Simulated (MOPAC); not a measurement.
# C13H9N (SMILES c1ccc2c(c1)cnc1ccccc12) at PM6-DH+, part 2 of 2

MOPAC 23.2.5. Earlier steps stand in the parts before.

## (3) The doublet cation: a geometry optimisation at PM6-DH+

Input file run.mop:

```
uhf gnorm=0.05 doublet cycles=300 disp charge=1 pm6-dh+ aux(precision=6) t=10m threads=1
optimise of C13H9N

C     -3.425575 1    -0.146596 1     0.727830 1
C     -2.579404 1    -0.903002 1     1.572400 1
C     -1.212812 1    -0.913100 1     1.370052 1
C     -0.637993 1    -0.163413 1     0.310417 1
C     -1.489000 1     0.590472 1    -0.530716 1
C     -2.888054 1     0.589980 1    -0.310268 1
C     -0.889357 1     1.357378 1    -1.615334 1
N      0.398882 1     1.392565 1    -1.859272 1
C      1.266587 1     0.648436 1    -1.032630 1
C      2.657169 1     0.707627 1    -1.322821 1
C      3.547778 1    -0.003607 1    -0.544804 1
C      3.083964 1    -0.789404 1     0.537176 1
C      1.735348 1    -0.854480 1     0.829702 1
C      0.793117 1    -0.135901 1     0.051115 1
H     -4.499874 1    -0.152923 1     0.905538 1
H     -3.019996 1    -1.478999 1     2.386212 1
H     -0.563045 1    -1.497136 1     2.022301 1
H     -3.531329 1     1.175372 1    -0.966851 1
H     -1.548115 1     1.943242 1    -2.271484 1
H      2.990881 1     1.319807 1    -2.162569 1
H      4.616198 1     0.032512 1    -0.755857 1
H      3.805163 1    -1.342994 1     1.137005 1
H      1.382115 1    -1.461086 1     1.664235 1
```

Command:

```bash
$ mopac run.mop
```

run.out:

```text
MOPAC v23.2.5
PM6-DH+ CALCULATION RESULTS

 *  PM6-DH+    - CORRECT DISPERSION AND HYDROGEN BOND TERMS USING PM6-DH+
 *  DOUBLET    - SPIN STATE DEFINED AS A DOUBLET
 *  UHF        - UNRESTRICTED HARTREE-FOCK CALCULATION
 *
 *
 *
 *                 CHARGE ON SYSTEM = +1
 *
 *
 *
 *  THREADS=1  - MULTI-THREADING NOT USED
 *  CYCLES=    - DO A MAXIMUM OF 300 STEPS
 *  GNORM      - EXIT WHEN GRADIENT NORM DROPS BELOW 0.050
 *  AUX        - OUTPUT AUXILIARY INFORMATION
 *  DISP       - PRINT DISPERSION AND HYDROGEN BOND ENERGIES
uhf gnorm=0.05 doublet cycles=300 disp charge=1 pm6-dh+ aux(precision=6) t=10m threads=1
 optimise of C13H9N

   ATOM   CHEMICAL          X               Y               Z
  NUMBER   SYMBOL      (ANGSTROMS)     (ANGSTROMS)     (ANGSTROMS)

     1       C         -3.42557500  *  -0.14659600  *   0.72783000  *
     2       C         -2.57940400  *  -0.90300200  *   1.57240000  *
     3       C         -1.21281200  *  -0.91310000  *   1.37005200  *
     4       C         -0.63799300  *  -0.16341300  *   0.31041700  *
     5       C         -1.48900000  *   0.59047200  *  -0.53071600  *
     6       C         -2.88805400  *   0.58998000  *  -0.31026800  *
     7       C         -0.88935700  *   1.35737800  *  -1.61533400  *
     8       N          0.39888200  *   1.39256500  *  -1.85927200  *
     9       C          1.26658700  *   0.64843600  *  -1.03263000  *
    10       C          2.65716900  *   0.70762700  *  -1.32282100  *
[... 9 lines of this table left out ...]
    20       H          2.99088100  *   1.31980700  *  -2.16256900  *
    21       H          4.61619800  *   0.03251200  *  -0.75585700  *
    22       H          3.80516300  *  -1.34299400  *   1.13700500  *
    23       H          1.38211500  *  -1.46108600  *   1.66423500  *

          CARTESIAN COORDINATES

    NO.       ATOM           X           Y           Z

     1         C         -3.4256     -0.1466      0.7278
     2         C         -2.5794     -0.9030      1.5724
     3         C         -1.2128     -0.9131      1.3701
     4         C         -0.6380     -0.1634      0.3104
     5         C         -1.4890      0.5905     -0.5307
     6         C         -2.8881      0.5900     -0.3103
     7         C         -0.8894      1.3574     -1.6153
     8         N          0.3989      1.3926     -1.8593
     9         C          1.2666      0.6484     -1.0326
    10         C          2.6572      0.7076     -1.3228
[... 9 lines of this table left out ...]
    20         H          2.9909      1.3198     -2.1626
    21         H          4.6162      0.0325     -0.7559
    22         H          3.8052     -1.3430      1.1370
    23         H          1.3821     -1.4611      1.6642

 "Third-Generation Hydrogen-Bonding Corrections for Semiempirical QM Methods and Force Fields"

           Empirical Formula: C13 H9 N  =    23 atoms

      MOLECULAR POINT GROUP   :   Cs

 DOUBLET STATE CALCULATION

          UHF CALCULATION, NO. OF ALPHA ELECTRONS =   33
                           NO. OF BETA  ELECTRONS =   32

          Geometry optimization using EF

          DIAGONAL MATRIX USED AS START HESSIAN

 CYCLE:     1 TIME:   0.164 TIME LEFT: 10.00M  GRAD.:   125.256 HEAT:  259.8631
 CYCLE:     2 TIME:   0.039 TIME LEFT: 10.00M  GRAD.:   104.327 HEAT:  258.6319
 CYCLE:     3 TIME:   0.047 TIME LEFT: 10.00M  GRAD.:    42.405 HEAT:  256.3695
 CYCLE:     4 TIME:   0.047 TIME LEFT: 10.00M  GRAD.:    30.728 HEAT:  256.0342
 CYCLE:     5 TIME:   0.020 TIME LEFT:  9.99M  GRAD.:    32.643 HEAT:  256.0316
 CYCLE:     6 TIME:   0.035 TIME LEFT:  9.99M  GRAD.:    11.420 HEAT:  255.7711
 CYCLE:     7 TIME:   0.023 TIME LEFT:  9.99M  GRAD.:    10.723 HEAT:  255.7494
 CYCLE:     8 TIME:   0.012 TIME LEFT:  9.99M  GRAD.:    12.491 HEAT:  255.7489
 CYCLE:     9 TIME:   0.016 TIME LEFT:  9.99M  GRAD.:    11.478 HEAT:  255.7372
 CYCLE:    10 TIME:   0.035 TIME LEFT:  9.99M  GRAD.:     4.566 HEAT:  255.7056
 CYCLE:    11 TIME:   0.027 TIME LEFT:  9.99M  GRAD.:     5.219 HEAT:  255.7021
 CYCLE:    12 TIME:   0.016 TIME LEFT:  9.99M  GRAD.:     3.640 HEAT:  255.6966
 CYCLE:    13 TIME:   0.016 TIME LEFT:  9.99M  GRAD.:     6.674 HEAT:  255.7012
 CYCLE:    14 TIME:   0.012 TIME LEFT:  9.99M  GRAD.:     3.730 HEAT:  255.6923
 CYCLE:    15 TIME:   0.023 TIME LEFT:  9.99M  GRAD.:     3.166 HEAT:  255.6874
 CYCLE:    16 TIME:   0.012 TIME LEFT:  9.99M  GRAD.:     3.961 HEAT:  255.6875
 CYCLE:    17 TIME:   0.012 TIME LEFT:  9.99M  GRAD.:     2.638 HEAT:  255.6834
 CYCLE:    18 TIME:   0.012 TIME LEFT:  9.99M  GRAD.:     4.223 HEAT:  255.6849
 CYCLE:    19 TIME:   0.012 TIME LEFT:  9.99M  GRAD.:     2.401 HEAT:  255.6807
 CYCLE:    20 TIME:   0.016 TIME LEFT:  9.99M  GRAD.:     2.758 HEAT:  255.6803
 CYCLE:    21 TIME:   0.012 TIME LEFT:  9.99M  GRAD.:     1.370 HEAT:  255.6767
 CYCLE:    22 TIME:   0.031 TIME LEFT:  9.99M  GRAD.:     3.240 HEAT:  255.6744
 CYCLE:    23 TIME:   0.012 TIME LEFT:  9.99M  GRAD.:     2.307 HEAT:  255.6717
 CYCLE:    24 TIME:   0.016 TIME LEFT:  9.99M  GRAD.:     3.840 HEAT:  255.6734
 CYCLE:    25 TIME:   0.012 TIME LEFT:  9.99M  GRAD.:     1.530 HEAT:  255.6693
 CYCLE:    26 TIME:   0.016 TIME LEFT:  9.99M  GRAD.:     2.917 HEAT:  255.6704
 CYCLE:    27 TIME:   0.012 TIME LEFT:  9.99M  GRAD.:     0.884 HEAT:  255.6677
 CYCLE:    28 TIME:   0.031 TIME LEFT:  9.99M  GRAD.:     1.948 HEAT:  255.6658
 CYCLE:    29 TIME:   0.012 TIME LEFT:  9.99M  GRAD.:     0.951 HEAT:  255.6643
 CYCLE:    30 TIME:   0.027 TIME LEFT:  9.99M  GRAD.:     1.698 HEAT:  255.6632
 CYCLE:    31 TIME:   0.023 TIME LEFT:  9.99M  GRAD.:     0.790 HEAT:  255.6612
 CYCLE:    32 TIME:   0.012 TIME LEFT:  9.99M  GRAD.:     0.750 HEAT:  255.6608
 CYCLE:    33 TIME:   0.016 TIME LEFT:  9.99M  GRAD.:     0.337 HEAT:  255.6604
 CYCLE:    34 TIME:   0.012 TIME LEFT:  9.99M  GRAD.:     1.462 HEAT:  255.6606
 CYCLE:    35 TIME:   0.012 TIME LEFT:  9.99M  GRAD.:     0.261 HEAT:  255.6601
 CYCLE:    36 TIME:   0.012 TIME LEFT:  9.99M  GRAD.:     0.261 HEAT:  255.6600
 CYCLE:    37 TIME:   0.012 TIME LEFT:  9.99M  GRAD.:     0.117 HEAT:  255.6599
 CYCLE:    38 TIME:   0.012 TIME LEFT:  9.99M  GRAD.:     0.144 HEAT:  255.6598
 CYCLE:    39 TIME:   0.012 TIME LEFT:  9.99M  GRAD.:     0.139 HEAT:  255.6597
 CYCLE:    40 TIME:   0.012 TIME LEFT:  9.98M  GRAD.:     0.115 HEAT:  255.6597
 CYCLE:    41 TIME:   0.012 TIME LEFT:  9.98M  GRAD.:     0.126 HEAT:  255.6596
 CYCLE:    42 TIME:   0.012 TIME LEFT:  9.98M  GRAD.:     0.112 HEAT:  255.6595
 CYCLE:    43 TIME:   0.012 TIME LEFT:  9.98M  GRAD.:     0.096 HEAT:  255.6595
 CYCLE:    44 TIME:   0.012 TIME LEFT:  9.98M  GRAD.:     0.111 HEAT:  255.6594
 CYCLE:    45 TIME:   0.012 TIME LEFT:  9.98M  GRAD.:     0.118 HEAT:  255.6594
 CYCLE:    46 TIME:   0.012 TIME LEFT:  9.98M  GRAD.:     0.080 HEAT:  255.6593
 CYCLE:    47 TIME:   0.012 TIME LEFT:  9.98M  GRAD.:     0.059 HEAT:  255.6593
 CYCLE:    48 TIME:   0.012 TIME LEFT:  9.98M  GRAD.:     0.110 HEAT:  255.6592
 CYCLE:    49 TIME:   0.012 TIME LEFT:  9.98M  GRAD.:     0.121 HEAT:  255.6592
 CYCLE:    50 TIME:   0.012 TIME LEFT:  9.98M  GRAD.:     0.792 HEAT:  255.6593
 CYCLE:    51 TIME:   0.012 TIME LEFT:  9.98M  GRAD.:     0.182 HEAT:  255.6591
 CYCLE:    52 TIME:   0.012 TIME LEFT:  9.98M  GRAD.:     0.084 HEAT:  255.6590
 CYCLE:    53 TIME:   0.012 TIME LEFT:  9.98M  GRAD.:     0.033 HEAT:  255.6590

     GRADIENT =  0.03281 IS LESS THAN CUTOFF =  0.05000

 -------------------------------------------------------------------------------
 uhf gnorm=0.05 doublet cycles=300 disp charge=1 pm6-dh+ aux(precision=6) t=10m threads=1
 optimise of C13H9N

     GEOMETRY OPTIMISED USING EIGENVECTOR FOLLOWING (EF).
     SCF FIELD WAS ACHIEVED

                              PM6-DH+ CALCULATION

          FINAL HEAT OF FORMATION =        255.65895 KCAL/MOL =    1069.67704 KJ/MOL

          TOTAL ENERGY            =     -43448.83413 KCAL/MOL = ELECTRONIC ENERGY + CORE-CORE REPULSION
          ENERGY OF ATOMS         =      43708.16336 KCAL/MOL
                              SUM =        259.32923 KCAL/MOL
          DISPERSION ENERGY       =         -3.67028 KCAL/MOL
                              SUM =        255.65895 KCAL/MOL = FINAL HEAT OF FORMATION

          TOTAL ENERGY            =      -1884.11977 EV
          ELECTRONIC ENERGY       =     -11233.52737 EV
          CORE-CORE REPULSION     =       9349.40760 EV
          COSMO AREA              =        206.51 SQUARE ANGSTROMS
          COSMO VOLUME            =        216.19 CUBIC ANGSTROMS

          GRADIENT NORM           =          0.03281          =       0.00684 PER ATOM
          IONIZATION POTENTIAL    =         13.611331 EV
          ALPHA SOMO LUMO (EV)    =        -13.611 -5.845
          BETA  SOMO LUMO (EV)    =        -13.953 -7.707
          NO. OF ALPHA ELECTRONS  =         33
          NO. OF BETA  ELECTRONS  =         32
          MOLECULAR WEIGHT        =        179.2208         POINT GROUP:  Cs

          MOLECULAR DIMENSIONS (Angstroms)

            Atom       Atom       Distance
            H    21    H    15     9.27356
            H    23    H    19     5.65363
            H    20    H    19     0.00849

          SCF CALCULATIONS        =         62

          WALL-CLOCK TIME         =      1.082 SECONDS
          COMPUTATION TIME        =      1.044 SECONDS

   ATOM   CHEMICAL          X               Y               Z
  NUMBER   SYMBOL      (ANGSTROMS)     (ANGSTROMS)     (ANGSTROMS)

     1       C         -3.41815649  *  -0.15895636  *   0.74268104  *
     2       C         -2.58550376  *  -0.90949806  *   1.58183972  *
     3       C         -1.20760036  *  -0.92218016  *   1.38128778  *
     4       C         -0.61872446  *  -0.16677399  *   0.31211974  *
     5       C         -1.49761310  *   0.59980228  *  -0.54098312  *
     6       C         -2.86509801  *   0.59790445  *  -0.32392156  *
     7       C         -0.89037970  *   1.37341259  *  -1.63624276  *
     8       N          0.40021127  *   1.39967745  *  -1.86924936  *
     9       C          1.26805409  *   0.66416463  *  -1.05332331  *
    10       C          2.65171981  *   0.71500605  *  -1.33103620  *
[... 9 lines of this table left out ...]
    20       H          2.99905709  *   1.33024967  *  -2.17655566  *
    21       H          4.61836333  *   0.03267512  *  -0.75580689  *
    22       H          3.81179460  *  -1.35002094  *   1.14450946  *
    23       H          1.38705064  *  -1.47986414  *   1.68659033  *

                             CARTESIAN COORDINATES

   1    C       -3.418156486    -0.158956362     0.742681037
   2    C       -2.585503762    -0.909498060     1.581839720
   3    C       -1.207600358    -0.922180160     1.381287780
   4    C       -0.618724458    -0.166773987     0.312119744
   5    C       -1.497613098     0.599802277    -0.540983121
   6    C       -2.865098011     0.597904454    -0.323921562
   7    C       -0.890379697     1.373412590    -1.636242757
   8    N        0.400211266     1.399677452    -1.869249360
   9    C        1.268054088     0.664164633    -1.053323308
  10    C        2.651719806     0.715006051    -1.331036196
[... 9 lines of this table left out ...]
  20    H        2.999057094     1.330249670    -2.176555658
  21    H        4.618363329     0.032675122    -0.755806887
  22    H        3.811794601    -1.350020938     1.144509464
  23    H        1.387050639    -1.479864140     1.686590328

           Empirical Formula: C13 H9 N  =    23 atoms

      MOLECULAR POINT GROUP   :   Cs

          ALPHA EIGENVALUES
 -36.44970 -34.47629 -34.20224 -31.93091 -31.11690 -30.44963 -29.62778 -27.20186
 -26.89871 -26.44613 -24.82422 -23.20010 -22.77999 -21.20253 -21.10375 -20.43604
 -19.53006 -19.46767 -19.33843 -19.11890 -18.87751 -18.60945 -17.66232 -17.41685
 -17.03843 -16.93369 -16.67921 -16.53880 -15.39532 -14.85993 -14.36792 -13.77705
 -13.61133  -5.84451  -4.97259  -4.30784  -3.92527  -3.06828  -2.36597  -1.79954
  -1.59114  -1.33818  -1.08144  -1.04518  -0.64640  -0.26964  -0.14401  -0.12832
   0.03050   0.10023   0.18141   0.24546   0.54679   0.65454   0.89780   0.99346
   1.09911   1.40816   1.52438   1.62823   1.69422   1.76209   1.84690   1.85758
   2.15362

           BETA EIGENVALUES
 -36.50572 -34.43542 -34.15654 -31.88689 -31.09133 -30.43969 -29.49299 -27.16300
 -26.85389 -26.40648 -24.76805 -23.15723 -22.74233 -21.16578 -21.07323 -20.39615
 -19.50513 -19.26687 -19.09718 -19.06073 -18.81573 -18.58383 -17.37703 -17.15499
 -17.02522 -16.65320 -16.63510 -16.51382 -14.92685 -14.43268 -14.36356 -13.95259
  -7.70676  -4.83503  -4.78643  -3.87610  -3.50844  -2.79298  -2.17078  -1.60394
  -1.53888  -1.27075  -1.06415  -0.99512  -0.61045  -0.24349  -0.09889  -0.08262
   0.07624   0.13841   0.22315   0.28580   0.56490   0.68559   0.92853   1.01902
   1.14072   1.42014   1.55506   1.67699   1.72100   1.81692   1.82517   1.85466
   2.12262

              NET ATOMIC CHARGES AND DIPOLE CONTRIBUTIONS

  ATOM NO.   TYPE          CHARGE      No. of ELECS.   s-Pop       p-Pop
    1          C          -0.022301        4.0223     1.13008     2.89222
    2          C          -0.159284        4.1593     1.11605     3.04324
    3          C          -0.039825        4.0398     1.12664     2.91319
    4          C           0.014695        3.9853     1.09436     2.89095
    5          C          -0.105132        4.1051     1.10416     3.00097
    6          C          -0.062336        4.0623     1.12361     2.93873
    7          C           0.126223        3.8738     1.13877     2.73501
    8          N          -0.294828        5.2948     1.70517     3.58966
    9          C           0.254563        3.7454     1.11206     2.63337
   10          C          -0.219973        4.2200     1.11855     3.10142
[... 9 lines of this table left out ...]
   20          H           0.221239        0.7788     0.77876
   21          H           0.183637        0.8164     0.81636
   22          H           0.192175        0.8078     0.80782
   23          H           0.181202        0.8188     0.81880
 DIPOLE           X         Y         Z       TOTAL
 POINT-CHG.    -0.720    -1.099     1.532     2.018
 HYBRID        -0.394    -0.447     0.639     0.874
 SUM           -1.114    -1.547     2.171     2.889

          ATOMIC ORBITAL ELECTRON POPULATIONS

     Atom    s        px        py        pz
    1  C   1.13008   1.08328   0.89039   0.91855
    2  C   1.11605   0.98447   1.01208   1.04668
    3  C   1.12664   1.01264   0.93865   0.96189
    4  C   1.09436   0.95252   0.96723   0.97120
    5  C   1.10416   0.98731   1.01164   1.00202
    6  C   1.12361   0.99919   0.95446   0.98507
    7  C   1.13877   0.93746   0.88094   0.91660
    8  N   1.70517   1.09277   1.21410   1.28278
    9  C   1.11206   0.95170   0.83113   0.85053
   10  C   1.11855   0.96963   1.05159   1.08020
   11  C   1.13176   1.07789   0.86047   0.90073
   12  C   1.12123   1.02350   0.98129   0.99456
   13  C   1.11313   0.97899   1.00319   1.03408
   14  C   1.11929   0.97305   0.94151   0.96267
   15  H   0.81443
   16  H   0.80462
   17  H   0.82419
   18  H   0.81328
   19  H   0.79621
   20  H   0.77876
   21  H   0.81636
   22  H   0.80782
   23  H   0.81880

                    (SZ)    =    0.500000
                    (S**2)  =    0.958101

          ATOMIC ORBITAL SPIN POPULATIONS

    Atom   Total    s     px     py     pz
         Atomic
    1  C  0.3706  0.010  0.019  0.210  0.132
    2  C -0.2798 -0.010 -0.022 -0.151 -0.096
    3  C  0.4013  0.011  0.022  0.226  0.142
    4  C -0.1229 -0.007 -0.011 -0.062 -0.043
    5  C  0.1184  0.003  0.007  0.068  0.041
    6  C -0.0847 -0.005 -0.007 -0.043 -0.030
    7  C  0.1753  0.004  0.009  0.101  0.061
    8  N -0.1150 -0.003 -0.010 -0.061 -0.041
    9  C  0.2671  0.008  0.016  0.150  0.093
   10  C -0.2231 -0.008 -0.017 -0.121 -0.077
[... 9 lines of this table left out ...]
   20  H  0.0071  0.007
   21  H -0.0102 -0.010
   22  H  0.0015  0.001
   23  H -0.0021 -0.002

 *                    *
 * JOB ENDED NORMALLY *
 *                    *

 TOTAL JOB TIME:             1.09 SECONDS

 == MOPAC DONE ==
```

Wall time 1.4 s (1 thread of Arm Neoverse N1, shared host).

Step by step:

```
step  energy from the first frame kept (eV)  largest force (eV/Å)
   0                                 0.0000                2.7469
   3                                -0.1660                0.6397
   6                                -0.1784                0.1867
   9                                -0.1803                0.0918
  12                                -0.1805                0.1245
  15                                -0.1811                0.0736
  18                                -0.1814                0.0411
  21                                -0.1816                0.0611
  24                                -0.1819                0.0291
  27                                -0.1820                0.0377
  30                                -0.1822                0.0175
  33                                -0.1822                0.0228
  36                                -0.1823                0.0019
  39                                -0.1823                0.0021
  42                                -0.1823                0.0013
  45                                -0.1823                0.0015
  48                                -0.1823                0.0023
  51                                -0.1823                0.0015
  52                                -0.1823                0.0006
```

After the run. Some bond lengths: C1–C2 1.400 Å, C2–C3 1.392 Å, C3–C4 1.435 Å, C4–C5 1.445 Å, C1–C6 1.420 Å, C5–C6 1.385 Å, C5–C7 1.472 Å, C7–N8 1.312 Å, N8–C9 1.400 Å, C9–C10 1.412 Å, C10–C11 1.383 Å, C11–C12 1.437 Å, C12–C13 1.366 Å, C4–C14 1.411 Å, C9–C14 1.467 Å, C13–C14 1.441 Å. Some angles: C1–C2–C3 120.5°, C2–C1–C6 120.3°, C2–C3–C4 120.6°, C3–C4–C5 118.0°, C3–C4–C14 122.8°, C5–C4–C14 119.2°, C4–C5–C6 120.5°, C4–C5–C7 117.9°, C6–C5–C7 121.7°, C1–C6–C5 120.2°.

## (4) Summary of results

The summary covers parts 1 to 2.

At PM6-DH+:

```
                                                               quantity           value
                                run 1, PM6-DH+: total energy at the end    -69.55011 Eh
                                          run 1, PM6-DH+: dipole moment          2.45 D
                                            run 1, PM6-DH+: HOMO energy        -9.11 eV
                                            run 1, PM6-DH+: LUMO energy        -0.81 eV
                                          run 1, PM6-DH+: HOMO–LUMO gap         8.30 eV
                                      run 1, PM6-DH+: dispersion energy   -15.37 kJ/mol
                                      run 1, PM6-DH+: heat of formation   61.1 kcal/mol
                                doublet cation: total energy at the end    -69.24012 Eh
                             doublet cation: HOMO energy (over α and β)       -13.61 eV
                             doublet cation: LUMO energy (over α and β)        -7.71 eV
                                      doublet cation: dispersion energy   -15.36 kJ/mol
                                      doublet cation: heat of formation  255.7 kcal/mol
                                                   doublet cation: ⟨S²⟩           0.958
adiabatic ionisation energy (to the doublet cation, no zero-point term)        8.435 eV
```

What this shows: The adiabatic ionisation energy (to the doublet cation, no zero-point term) is 8.44 eV (814 kJ/mol). The optimisation (run 1, PM6-DH+) took 57 steps and changed the energy by -0.274 eV. The measured heat of formation at 298 K is 57.5 kcal/mol (CRC Handbook of Chemistry and Physics); the method is off by +3.7 kcal/mol. ⟨S²⟩ (doublet cation) is 0.96 where a pure doublet has 0.75: the reference is spin-contaminated. The optimisation (doublet cation) took 52 steps and changed the energy by -0.182 eV.
